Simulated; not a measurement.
# PbO2: field gradients as cell or settings change, part 2 of 3

Aim: follow the field gradients at the nuclei of PbO2 through further changes. The cell is an entry of the Crystallography Open Database (COD). Its positions were relaxed in an earlier run. Planned: xy shear strain of +3 %, ions relaxed; equal xy, yz and zx shear strains of -3 %, ions relaxed; atom 10 (O) moved by 0.15 Å.

DFT, r2SCAN, plane-wave PAW, default files, scalar-relativistic. Earlier steps stand in the parts before.

## 3. Equal xy, yz and zx shear strains of -3 %, ions relaxed

The input, input.yaml:

```yaml
crystal:
  lattice:
    - [4.947, -0.074205, -0.074205]
    - [-0.089265, 5.951, -0.089265]
    - [-0.082455, -0.082455, 5.497]
  atoms:
    - { symbol: Pb, position: [0.0, 0.1765641652, 0.25] }
    - { symbol: Pb, position: [0.5, 0.3234358348, 0.75] }
    - { symbol: Pb, position: [0.0, 0.8234358348, 0.75] }
    - { symbol: Pb, position: [0.5, 0.6765641652, 0.25] }
    - { symbol: O, position: [0.2658797494, 0.4041028384, 0.4273675399] }
    - { symbol: O, position: [0.2341202506, 0.0958971616, 0.9273675399] }
    - { symbol: O, position: [0.7658797494, 0.0958971616, 0.5726324601] }
    - { symbol: O, position: [0.7341202506, 0.4041028384, 0.0726324601] }
    - { symbol: O, position: [0.7341202506, 0.5958971616, 0.5726324601] }
    - { symbol: O, position: [0.7658797494, 0.9041028384, 0.0726324601] }
    - { symbol: O, position: [0.2341202506, 0.9041028384, 0.4273675399] }
    - { symbol: O, position: [0.2658797494, 0.5958971616, 0.9273675399] }
kpoints:
  mp_grid: { grid: [7, 6, 6] }
scf:
  occupations: { method: fermi_dirac, width: 0.05 }
hamiltonian:
  xc: r2scan
  pseudopotentials: { kind: paw }
output:
  forces: true
  stress: true
  populations: true
  efg: { quadrupole_moments_barn: { O: -0.02558 }, contact_densities: true }
relax:
  f_tol: 0.02
  max_steps: 60
```

Command:

```bash
$ dft run input.yaml --threads 4 --pin off --max-ram 8192MiB --backend cpu --events-out ev --progress --plain --runs-dir out
```

Output:

```text
Warning: output.stress: scf.convergence.dr2_threshold = 1e-7 eV (the SCF's general default) is looser than the 1.2e-9 eV advised for a printed stress (1e-10 eV for each atom of the cell: 12). What an SCF threshold leaves in a stress goes as its square root, and in the free energy as the threshold itself, and one threshold admits the most on a small cell: of the crystals measured, under no hybrid functional and no lock of the moments, on runs that ended without the residual-converged pass, on stresses that held no estimate of that error, the worst erred by over 100 MPa in a component at 1e-7 eV an atom and by under 5 at 1e-10. Every solve of this run answers to scf.convergence.dr2_threshold, and the tensor of one is reported: a single SCF on the reported geometry and on this run's grids (its basis.xc_grid and basis.ecutrho_ratio typed), with scf.convergence.dr2_threshold at 1.2e-9 eV or tighter, prints it and tightens no other solve. Else set scf.convergence.dr2_threshold to 1.2e-9 eV or tighter. The threshold is an SCF's pass mark: one that does not reach it within its budget of iterations ends unconverged, or closes short of it on a stop that the run arms, and scf.convergence.dr2_threshold's page says what that costs each kind of run
Warning: RAYON_NUM_THREADS=4 ignored (pool sized by the plan → 4); use --threads N
Pb: output.efg is read without spin–orbit coupling, which moves field gradients at and beside such atoms by some per cent and up to a factor of two; PAW files take it under magnetization.noncollinear and magnetization.spin_orbit
[... 10 set-up lines as earlier in the session ...]
Crystal: 12 atoms, lattice volume = 161.719 Å³
Basis set: ecut = 500 eV, 4101 PW (Γ), exchange–correlation on 160×180×180 points (64 copies of the dense FFT grid, shifted against one another)
Bands: 64, of which v1, the nominal top of the filled ones, is band 52 counted from 1 (51 counted from 0)
Symmetry: 2 space group operations
Space group: P-1 (ITA 2), of the structure as read, at distance tolerance 5.4e-5 Å
k-points: 128 of 252
[... 10 set-up lines as earlier in the session ...]
SCF iter   1: F=—  HF=-52222.520647 eV  |F-HF|=—  |Δ(HF+E_count)|=         —  Δρ=1.10e-2  dr2=1.09e-1  dr2_τ=3.81e-1  ethr=1.77e-3  ⟨swp⟩=7.4  Hψ=40213  notcnv=0  defer=265
preconditioner: auto → Resta (q_TF=auto, 2.535 Å⁻¹)  ε∞=3.9  [insulator: Δε(μ)=0.439 eV  Ē_g=17.455 eV  σ=0.050 eV  W_gap=0.97  n_scr=40 (ndim 8)  ℏωp=29.8 eV  f_vac=0.039  D(μ)=0.17/eV (n_scr^D=0)  ε∞_Penn≈3.9]
SCF iter   2: F=—  HF=-52222.678927 eV  |F-HF|=—  |Δ(HF+E_count)|=   1.58e-1  Δρ=6.34e-3  dr2=3.65e-2  dr2_τ=1.45e-3  ethr=1.05e-4  ⟨swp⟩=2.5  Hψ=16624  notcnv=0  defer=981
SCF iter   3: F=—  HF=-52222.675130 eV  |F-HF|=—  |Δ(HF+E_count)|=   3.80e-3  Δρ=2.52e-3  dr2=9.38e-3  dr2_τ=1.20e-3  ethr=3.51e-5  ⟨swp⟩=2.7  Hψ=12818  notcnv=0  defer=981
SCF iter   4: F=—  HF=-52222.673622 eV  |F-HF|=—  |Δ(HF+E_count)|=   1.51e-3  Δρ=6.86e-4  dr2=6.41e-4  dr2_τ=1.04e-4  ethr=9.02e-6  ⟨swp⟩=2.0  Hψ=12614  notcnv=0  defer=981
SCF iter   5: F=—  HF=-52222.673736 eV  |F-HF|=—  |Δ(HF+E_count)|=   1.14e-4  Δρ=2.69e-4  dr2=1.38e-4  dr2_τ=1.38e-5  ethr=6.17e-7  ⟨swp⟩=2.6  Hψ=14071  notcnv=0  defer=981
SCF iter   6: F=—  HF=-52222.673720 eV  |F-HF|=—  |Δ(HF+E_count)|=   1.58e-5  Δρ=1.06e-4  dr2=2.41e-5  dr2_τ=8.54e-7  ethr=1.33e-7  ⟨swp⟩=2.0  Hψ=10061  notcnv=0  defer=981
SCF iter   7: F=—  HF=-52222.673726 eV  |F-HF|=—  |Δ(HF+E_count)|=   5.41e-6  Δρ=8.11e-5  dr2=1.03e-5  dr2_τ=1.24e-6  ethr=9.62e-9  ⟨swp⟩=6.0  Hψ=33456  notcnv=0
SCF iter   8: F=-52222.673724 eV  HF=-52222.673724 eV  |F-HF|=1.35e-7  |Δ(HF+E_count)|=   1.77e-6  Δρ=1.63e-5  dr2=3.62e-7  dr2_τ=4.95e-8  ethr=9.62e-9  ⟨swp⟩=5.9  Hψ=28106  notcnv=0
SCF 1 converged in 8 iterations: F = -52222.673724 eV  dr2 = 3.62e-7
relax step   1: F+E_penalty+E_count = -52222.67372419 eV  Δ(F+E_penalty+E_count) = +0.000e0 eV  max|allowed force component| = 4.414e-1 eV/Å  Δτ_max = 0.0000 Å  (8 SCF iters, dr2 threshold 1.00e-5 eV, accepted)
Initial density: handed on by an earlier stage of this run
Initial wavefunctions: those handed on with the density
iter 1 solved again at ethr=4.67e-5 eV; its pass at ethr=3.10e-3 eV (dr2=4.86e-2 eV) is discarded
SCF iter   1: F=—  HF=-52222.644685 eV  |F-HF|=—  |Δ(HF+E_count)|=         —  Δρ=7.56e-3  dr2=4.87e-2  dr2_τ=3.92e-1  ethr=4.67e-5  ⟨swp⟩=2.0  Hψ=30591  notcnv=0  defer=981
preconditioner: auto → Resta (q_TF=auto, 2.535 Å⁻¹)  ε∞=3.9  [insulator: Δε(μ)=0.452 eV  Ē_g=17.387 eV  σ=0.050 eV  W_gap=0.96  n_scr=40 (ndim 8)  ℏωp=29.8 eV  f_vac=0.037  D(μ)=0.16/eV (n_scr^D=0)  ε∞_Penn≈3.9]
SCF iter   2: F=—  HF=-52222.722396 eV  |F-HF|=—  |Δ(HF+E_count)|=   7.77e-2  Δρ=3.96e-3  dr2=1.35e-2  dr2_τ=1.22e-3  ethr=4.67e-5  ⟨swp⟩=2.4  Hψ=14635  notcnv=0  defer=981
SCF iter   3: F=—  HF=-52222.722013 eV  |F-HF|=—  |Δ(HF+E_count)|=   3.83e-4  Δρ=1.78e-3  dr2=5.95e-3  dr2_τ=5.86e-4  ethr=1.30e-5  ⟨swp⟩=2.9  Hψ=14300  notcnv=0  defer=981
SCF iter   4: F=—  HF=-52222.721417 eV  |F-HF|=—  |Δ(HF+E_count)|=   5.96e-4  Δρ=6.42e-4  dr2=6.36e-4  dr2_τ=7.02e-5  ethr=5.72e-6  ⟨swp⟩=2.0  Hψ=9214  notcnv=0  defer=981
SCF iter   5: F=—  HF=-52222.721471 eV  |F-HF|=—  |Δ(HF+E_count)|=   5.39e-5  Δρ=1.62e-4  dr2=5.07e-5  dr2_τ=1.94e-6  ethr=6.12e-7  ⟨swp⟩=2.2  Hψ=11309  notcnv=0  defer=981
SCF iter   6: F=—  HF=-52222.721479 eV  |F-HF|=—  |Δ(HF+E_count)|=   8.12e-6  Δρ=9.10e-5  dr2=1.27e-5  dr2_τ=1.32e-6  ethr=1.17e-8  ⟨swp⟩=6.0  Hψ=35535  notcnv=0
SCF iter   7: F=-52222.721477 eV  HF=-52222.721478 eV  |F-HF|=1.10e-6  |Δ(HF+E_count)|=   1.52e-6  Δρ=3.47e-5  dr2=1.89e-6  dr2_τ=2.16e-7  ethr=1.17e-8  ⟨swp⟩=5.9  Hψ=28355  notcnv=0
SCF 2 converged in 7 iterations: F = -52222.721477 eV  dr2 = 1.89e-6
relax step   2: F+E_penalty+E_count = -52222.72147674 eV  Δ(F+E_penalty+E_count) = -4.775e-2 eV  max|allowed force component| = 2.046e-1 eV/Å  Δτ_max = 0.0424 Å  (7 SCF iters, dr2 threshold 1.22e-5 eV, accepted)
SCF iter   1: F=—  HF=-52222.722699 eV  |F-HF|=—  |Δ(HF+E_count)|=         —  Δρ=1.82e-3  dr2=2.51e-3  dr2_τ=2.01e-2  ethr=2.34e-5  ⟨swp⟩=4.2  Hψ=20988  notcnv=0  defer=981
preconditioner: auto → Resta (q_TF=auto, 2.535 Å⁻¹)  ε∞=3.9  [insulator: Δε(μ)=0.450 eV  Ē_g=17.388 eV  σ=0.050 eV  W_gap=0.96  n_scr=40 (ndim 8)  ℏωp=29.8 eV  f_vac=0.037  D(μ)=0.16/eV (n_scr^D=0)  ε∞_Penn≈3.9]
SCF iter   2: F=—  HF=-52222.727606 eV  |F-HF|=—  |Δ(HF+E_count)|=   4.91e-3  Δρ=9.36e-4  dr2=6.55e-4  dr2_τ=6.45e-5  ethr=2.42e-6  ⟨swp⟩=2.0  Hψ=16191  notcnv=0  defer=981
SCF iter   3: F=—  HF=-52222.727629 eV  |F-HF|=—  |Δ(HF+E_count)|=   2.28e-5  Δρ=4.02e-4  dr2=2.72e-4  dr2_τ=2.75e-5  ethr=6.30e-7  ⟨swp⟩=3.0  Hψ=14140  notcnv=0  defer=981
SCF iter   4: F=—  HF=-52222.727615 eV  |F-HF|=—  |Δ(HF+E_count)|=   1.41e-5  Δρ=1.67e-4  dr2=3.79e-5  dr2_τ=4.27e-6  ethr=2.62e-7  ⟨swp⟩=2.0  Hψ=9397  notcnv=0  defer=981
SCF iter   5: F=—  HF=-52222.727616 eV  |F-HF|=—  |Δ(HF+E_count)|=   1.53e-6  Δρ=4.18e-5  dr2=3.30e-6  dr2_τ=1.20e-7  ethr=3.65e-8  ⟨swp⟩=2.0  Hψ=10518  notcnv=0  defer=981
SCF iter   6: F=-52222.727616 eV  HF=-52222.727617 eV  |F-HF|=7.05e-7  |Δ(HF+E_count)|=   3.16e-7  Δρ=2.42e-5  dr2=9.21e-7  dr2_τ=8.99e-8  ethr=2.51e-9  ⟨swp⟩=5.9  Hψ=31449  notcnv=0
SCF 3 converged in 6 iterations: F = -52222.727616 eV  dr2 = 9.21e-7
relax step   3: F+E_penalty+E_count = -52222.72761590 eV  Δ(F+E_penalty+E_count) = -6.139e-3 eV  max|allowed force component| = 8.988e-2 eV/Å  Δτ_max = 0.0087 Å  (6 SCF iters, dr2 threshold 2.62e-6 eV, accepted)
[... 8 lines left out ...]
relax step   4: F+E_penalty+E_count = -52222.72922884 eV  Δ(F+E_penalty+E_count) = -1.613e-3 eV  max|allowed force component| = 8.345e-3 eV/Å  Δτ_max = 0.0116 Å  (6 SCF iters, dr2 threshold 1.56e-6 eV, accepted)
iter 1 solved again at ethr=5.29e-10 eV; its pass at ethr=3.10e-3 eV (dr2=5.50e-7 eV) is discarded
SCF iter   1: F=—  HF=-52222.729229 eV  |F-HF|=—  |Δ(HF+E_count)|=         —  Δρ=1.94e-5  dr2=5.50e-7  dr2_τ=7.14e-8  ethr=5.29e-10  ⟨swp⟩=1.1  Hψ=20104  notcnv=0  defer=981
preconditioner: auto → Resta (q_TF=auto, 2.535 Å⁻¹)  ε∞=3.9  [insulator: Δε(μ)=0.452 eV  Ē_g=17.385 eV  σ=0.050 eV  W_gap=0.97  n_scr=40 (ndim 8)  ℏωp=29.8 eV  f_vac=0.036  D(μ)=0.16/eV (n_scr^D=0)  ε∞_Penn≈3.9]
SCF iter   2: F=—  HF=-52222.729229 eV  |F-HF|=—  |Δ(HF+E_count)|=   7.49e-9  Δρ=9.52e-6  dr2=1.35e-7  dr2_τ=3.46e-8  ethr=5.29e-10  ⟨swp⟩=2.0  Hψ=12752  notcnv=0  defer=981
SCF iter   3: F=-52222.729229 eV  HF=-52222.729229 eV  |F-HF|=1.40e-8  |Δ(HF+E_count)|=   4.13e-9  Δρ=3.79e-6  dr2=1.84e-8  dr2_τ=1.12e-9  ethr=9.62e-11  ⟨swp⟩=6.0  Hψ=28534  notcnv=0
SCF 5 converged in 3 iterations: F = -52222.729229 eV  dr2 = 1.84e-8
relax step   5: F+E_penalty+E_count = -52222.72922919 eV  Δ(F+E_penalty+E_count) = -3.532e-7 eV  max|allowed force component| = 8.434e-3 eV/Å  Δτ_max = 0.0000 Å  (3 SCF iters, accepted)
NSCF: frozen V_eff on 128 k-points
the band table was solved once a step of the walk had ended and its energy, with any forces and stress, was formed, with the checks that follow a solve (42777 applications of the Hamiltonian). They found nothing against the state; the energy, forces and stress were not computed again (output.eigenvalues in the input reference)
iter 1 solved again at ethr=1.77e-11 eV; its pass at ethr=3.10e-3 eV (dr2=1.84e-8 eV) is discarded
SCF iter   1: F=—  HF=-52222.729229 eV  |F-HF|=—  |Δ(HF+E_count)|=         —  Δρ=3.79e-6  dr2=1.84e-8  dr2_τ=1.12e-9  ethr=1.77e-11  ⟨swp⟩=1.0  Hψ=23040  notcnv=0
preconditioner: auto → Resta (q_TF=auto, 2.535 Å⁻¹)  ε∞=3.9  [insulator: Δε(μ)=0.452 eV  Ē_g=17.380 eV  σ=0.050 eV  W_gap=0.97  n_scr=40 (ndim 8)  ℏωp=29.8 eV  f_vac=0.036  D(μ)=0.16/eV (n_scr^D=0)  ε∞_Penn≈3.9]
SCF iter   2: F=-52222.729229 eV  HF=-52222.729229 eV  |F-HF|=5.09e-9  |Δ(HF+E_count)|=   1.01e-8  Δρ=2.35e-6  dr2=7.90e-9  dr2_τ=3.14e-10  ethr=1.77e-11  ⟨swp⟩=4.0  Hψ=23273  notcnv=0
SCF 6 converged in 2 iterations: F = -52222.729229 eV  dr2 = 7.90e-9
NSCF: frozen V_eff on 128 k-points
the band table was solved once a step of the walk had ended and its energy, with any forces and stress, was formed, with the checks that follow a solve (33134 applications of the Hamiltonian). They found nothing against the state; the energy, forces and stress were not computed again (output.eigenvalues in the input reference)
SCF converged after 2 iterations
Free energy (F): -52222.729229 eV
Harris-Foulkes:  -52222.729229 eV  (|F-HF|=5.09e-9)
Internal energy: -52222.726449 eV  (E = F + TS)
E sigma→0 (E₀):  -52222.727839 eV
Entropy (-TS):   -0.002781 eV (-0.232 meV/atom)
Fermi energy:    8.311651 eV
--- Per-component energies (eV) ---
  E_band       = -169.612382
  E_kinetic    = 2572.037852
  E_local      = -6515.451286  (includes V_loc(G=0)·N_el)
  E_nonlocal   = 1811.026422
  E_hartree    = 2511.164389
  E_xc         = -1395.268108
  E_vxc        = -1391.920175  (∫ρ·V_xc dr)
  E_paw        = -43073.903845  (= ΣΔE_a)
  E_vpaw       = -1760.928269  (= ΣTr[D̂ρ^β])
  E_aug_tail   = 0.008161  (compensation charges beyond the density's cutoff)
  E_vtau       = 93.286682  (kinetic-family band-sum trace: ∫τ·v_τ [+ j·A + Jᵃ·Aᵃ] dr)
  E_ewald      = -8135.946515
  E_core_change = 3.606482  (= ΣΔE_core)
  E_smearing   = -0.002781  (= −TS)
  E_closure    = 0.000000  (closes the sum)
  Σ components = -52222.729229   (vs F -52222.729229, Δ=0.00e0)
--- Forces (eV/Å), atoms counted from 1 ---
  atom   1  Pb     0.00475623     0.00259612     0.00373779
  atom   2  Pb    -0.00387135     0.00844706    -0.00206691
  atom   3  Pb    -0.00475623    -0.00259612    -0.00373779
  atom   4  Pb     0.00387135    -0.00844706     0.00206691
  atom   5  O      0.00272907     0.00396776    -0.00056577
  atom   6  O      0.00342210     0.00339573     0.00399455
  atom   7  O     -0.00097715    -0.00402202     0.00463827
  atom   8  O     -0.00006438    -0.00185351     0.00012080
  atom   9  O     -0.00272907    -0.00396776     0.00056577
  atom  10  O     -0.00342210    -0.00339573    -0.00399455
  atom  11  O      0.00097715     0.00402202    -0.00463827
  atom  12  O      0.00006438     0.00185351    -0.00012080
  max |Σ_I F_I| component: 1.30e-18 eV/Å
--- Stress (GPa, compression-positive) ---
        3.632967       2.107266       1.644825
        2.107264       2.051257       1.014063
        1.644825       1.014063       1.772071
  P = ⅓ Tr σ = 2.4854 GPa (24.854 kbar)
--- PAW observables at the nuclei: V_zz in 10²¹ V/m², potentials from the cell's mean, atoms counted from 1 ---
  atom   1  Pb V_zz =   -12.233692   η = 0.4161   by run symmetry: allowed
            electrostatic potential = -17481.489630 V   contact ρ = 16524274.978513 e/Å³
  atom   2  Pb V_zz =    +8.633348   η = 0.9218   by run symmetry: allowed
            electrostatic potential = -17481.426471 V   contact ρ = 16524280.572171 e/Å³
  atom   3  Pb V_zz =   -12.233692   η = 0.4161   by run symmetry: allowed
            electrostatic potential = -17481.489630 V   contact ρ = 16524274.978513 e/Å³
  atom   4  Pb V_zz =    +8.633348   η = 0.9218   by run symmetry: allowed
            electrostatic potential = -17481.426471 V   contact ρ = 16524280.572171 e/Å³
  atom   5  O  V_zz =   -11.888897   η = 0.4211   by run symmetry: allowed   C_q = +7.3535 MHz
            electrostatic potential = -627.703598 V   contact ρ = 2154.439932 e/Å³
  atom   6  O  V_zz =   -11.697728   η = 0.4339   by run symmetry: allowed   C_q = +7.2353 MHz
            electrostatic potential = -627.748320 V   contact ρ = 2154.425406 e/Å³
  atom   7  O  V_zz =   -11.665195   η = 0.5407   by run symmetry: allowed   C_q = +7.2152 MHz
            electrostatic potential = -627.793232 V   contact ρ = 2154.420655 e/Å³
  atom   8  O  V_zz =   -11.801473   η = 0.4405   by run symmetry: allowed   C_q = +7.2995 MHz
            electrostatic potential = -627.806211 V   contact ρ = 2154.380458 e/Å³
  atom   9  O  V_zz =   -11.888897   η = 0.4211   by run symmetry: allowed   C_q = +7.3535 MHz
            electrostatic potential = -627.703598 V   contact ρ = 2154.439932 e/Å³
  atom  10  O  V_zz =   -11.697728   η = 0.4339   by run symmetry: allowed   C_q = +7.2353 MHz
            electrostatic potential = -627.748320 V   contact ρ = 2154.425406 e/Å³
  atom  11  O  V_zz =   -11.665195   η = 0.5407   by run symmetry: allowed   C_q = +7.2152 MHz
            electrostatic potential = -627.793232 V   contact ρ = 2154.420655 e/Å³
  atom  12  O  V_zz =   -11.801473   η = 0.4405   by run symmetry: allowed   C_q = +7.2995 MHz
            electrostatic potential = -627.806211 V   contact ρ = 2154.380458 e/Å³
--- Band table (eV; the first three rows and the last of 128) ---
  k-point 0: bands = ["-11.0319", "-10.6676", "-10.5064", "-10.3473", "-10.2295", "-9.7205", "-9.7025", "-9.4520", "-7.6441", "-7.4638", "-7.4234", "-7.4216", "-7.3655", "-7.3211", "-7.2649", "-7.1835", "-7.1834", "-7.1552", "-7.1372", "-7.1207", "-7.0980", "-7.0494", "-7.0476", "-6.9097", "-6.7656", "-5.5125", "-5.4484", "-5.2500", "0.1221", "0.9401", "1.0459", "3.7717", "4.1132", "4.3252", "4.4729", "5.4529", "5.5011", "5.9200", "6.1136", "6.4267", "6.4276", "6.5184", "6.8108", "6.9597", "7.2543", "7.5753", "7.6455", "7.8522", "7.8673", "7.8935", "7.9562", "7.9955", "8.1372", "12.6076", "12.6796", "13.1897", "15.1473", "16.1329", "16.5476", "18.0716", "18.2591", "18.5297", "19.1876", "19.2562"]
  k-point 1: bands = ["-10.9721", "-10.6568", "-10.5501", "-10.4704", "-10.0204", "-9.7985", "-9.6499", "-9.5489", "-7.6336", "-7.4774", "-7.4292", "-7.3692", "-7.3281", "-7.3077", "-7.2817", "-7.2321", "-7.1813", "-7.1420", "-7.1402", "-7.1185", "-7.1062", "-7.0644", "-6.9797", "-6.9582", "-6.8529", "-5.4643", "-5.3793", "-5.3557", "0.1957", "0.9716", "1.1791", "3.8143", "4.2948", "4.3976", "4.4089", "4.9466", "5.2591", "5.6462", "5.8115", "6.1015", "6.4828", "6.9413", "7.0390", "7.3028", "7.3183", "7.5336", "7.5775", "7.7019", "7.8054", "7.9428", "7.9682", "8.0753", "8.6845", "12.4581", "12.6580", "13.1127", "15.5113", "16.0560", "16.2791", "17.7500", "18.1906", "18.5205", "18.8204", "19.5984"]
  k-point 2: bands = ["-10.8306", "-10.6973", "-10.5974", "-10.4574", "-10.0090", "-9.8338", "-9.7224", "-9.5015", "-7.6032", "-7.5111", "-7.4509", "-7.4108", "-7.3445", "-7.2788", "-7.2646", "-7.2435", "-7.1925", "-7.1691", "-7.1588", "-7.1435", "-7.1219", "-7.0844", "-7.0267", "-6.9783", "-6.6255", "-5.6831", "-5.3563", "-5.2643", "0.3868", "0.8360", "1.8012", "3.8807", "3.9649", "4.2577", "4.5383", "4.6987", "4.7839", "5.0667", "5.6215", "6.4430", "6.5867", "6.8336", "7.1556", "7.3390", "7.3907", "7.4823", "7.7102", "7.7457", "7.7995", "7.9567", "8.0085", "8.0715", "9.8608", "11.8988", "12.6877", "12.9395", "15.8362", "16.2599", "16.4648", "16.8507", "17.3765", "18.7011", "19.2401", "19.4433"]
  k-point 127: bands = ["-10.7416", "-10.6144", "-10.3847", "-10.2875", "-10.1363", "-10.0954", "-9.8912", "-9.8200", "-7.4818", "-7.4333", "-7.4034", "-7.3534", "-7.3118", "-7.2764", "-7.2649", "-7.2392", "-7.1949", "-7.1569", "-7.1475", "-7.1294", "-7.1193", "-7.0841", "-6.8183", "-6.5619", "-6.3960", "-6.1654", "-5.7512", "-5.4100", "0.7690", "0.9512", "1.6162", "2.3848", "4.1807", "4.3183", "4.5835", "4.8132", "5.3790", "5.7777", "5.9463", "6.4554", "6.5281", "6.6132", "6.9590", "7.3250", "7.4207", "7.4463", "7.6208", "7.6698", "7.7332", "7.8387", "7.9468", "7.9688", "10.9739", "11.6434", "11.9702", "12.2319", "16.0034", "16.1276", "17.3044", "17.5071", "18.2996", "18.3595", "18.5465", "19.1141"]
--- Relaxed structure (5 steps of the walk, 5 accepted, 0 SCFs on fresh bases) ---
  F+E_penalty+E_count = -52222.72922919 eV   max|allowed force component| = 8.434e-3 eV/Å
  atoms:
    - { symbol: Pb, position: [-0.00903470430120136, 0.1751503617836798, 0.2509206452445685] }
    - { symbol: Pb, position: [0.5018096908107152, 0.32041461911503594, 0.7475868188228485] }
    - { symbol: Pb, position: [0.009034704301201362, 0.8248496382163203, 0.7490793547554317] }
    - { symbol: Pb, position: [0.498190309189285, 0.679585380884964, 0.25241318117715145] }
    - { symbol: O, position: [0.264188158139522, 0.40609588913456357, 0.42885533285572086] }
    - { symbol: O, position: [0.23696553242417212, 0.09913287033271052, 0.9340595980117218] }
    - { symbol: O, position: [0.7671866976054618, 0.09448501296388939, 0.5732614651396304] }
    - { symbol: O, position: [0.7328502389574519, 0.40596831477154716, 0.0768014420621873] }
    - { symbol: O, position: [0.735811841860478, 0.5939041108654365, 0.5711446671442792] }
    - { symbol: O, position: [0.7630344675758282, 0.9008671296672898, 0.06594040198827844] }
    - { symbol: O, position: [0.23281330239453846, 0.9055149870361108, 0.42673853486036983] }
    - { symbol: O, position: [0.2671497610425483, 0.594031685228453, 0.9231985579378128] }
--- Löwdin populations: 12 sites ---
  site symbol       q [e]
     0     Pb     12.3272
     1     Pb     12.3280
     2     Pb     12.3272
     3     Pb     12.3280
     4      O      6.7515
     5      O      6.7555
     6      O      6.7636
     7      O      6.7583
     8      O      6.7515
     9      O      6.7555
    10      O      6.7636
    11      O      6.7583
  spilling = 0.006076 (of n_electrons = 104.000000)
```

Run time: 3.4 min. Hardware: 4 threads of an Arm CPU, shared host; peak memory 2.4 GiB.

The steps of the relaxation:

```csv
step,energy change (eV),largest force component (eV/Å)
1,0.0000,0.441
2,-0.0478,0.205
3,-0.0539,0.090
4,-0.0555,0.008
5,-0.0555,0.008
```

Atom 1 and its like (Pb) moved farthest, 0.046 Å; the mean move was 0.028 Å.

At the end: no gap over 0.1 eV on the mesh, largest force 0.010 eV/Å, pressure 2.5 GPa.

Beside the values of step 1 (V_zz in 10²¹ V/m²):

```csv
site,atoms,"V_zz, r2SCAN relaxed","V_zz, changed cell","η, r2SCAN relaxed","η, changed cell"
Pb,"1, 3",-7.48,-12.23,0.12,0.42
Pb,"2, 4",-7.48,8.63,0.12,0.92
O,"5, 9",-11.79,-11.89,0.46,0.42
O,"6, 10",-11.79,-11.70,0.46,0.43
O,"7, 11",-11.79,-11.67,0.46,0.54
O,"8, 12",-11.79,-11.80,0.46,0.44
```

The sizes of the gradients above 0.15 moved by 1.0 % in the median, 64 % at the site that moves most (small gradients counted from 0.15; Pb, -7.48 to -12.23), with a change of sign at Pb.

[end of part 2 of 3]
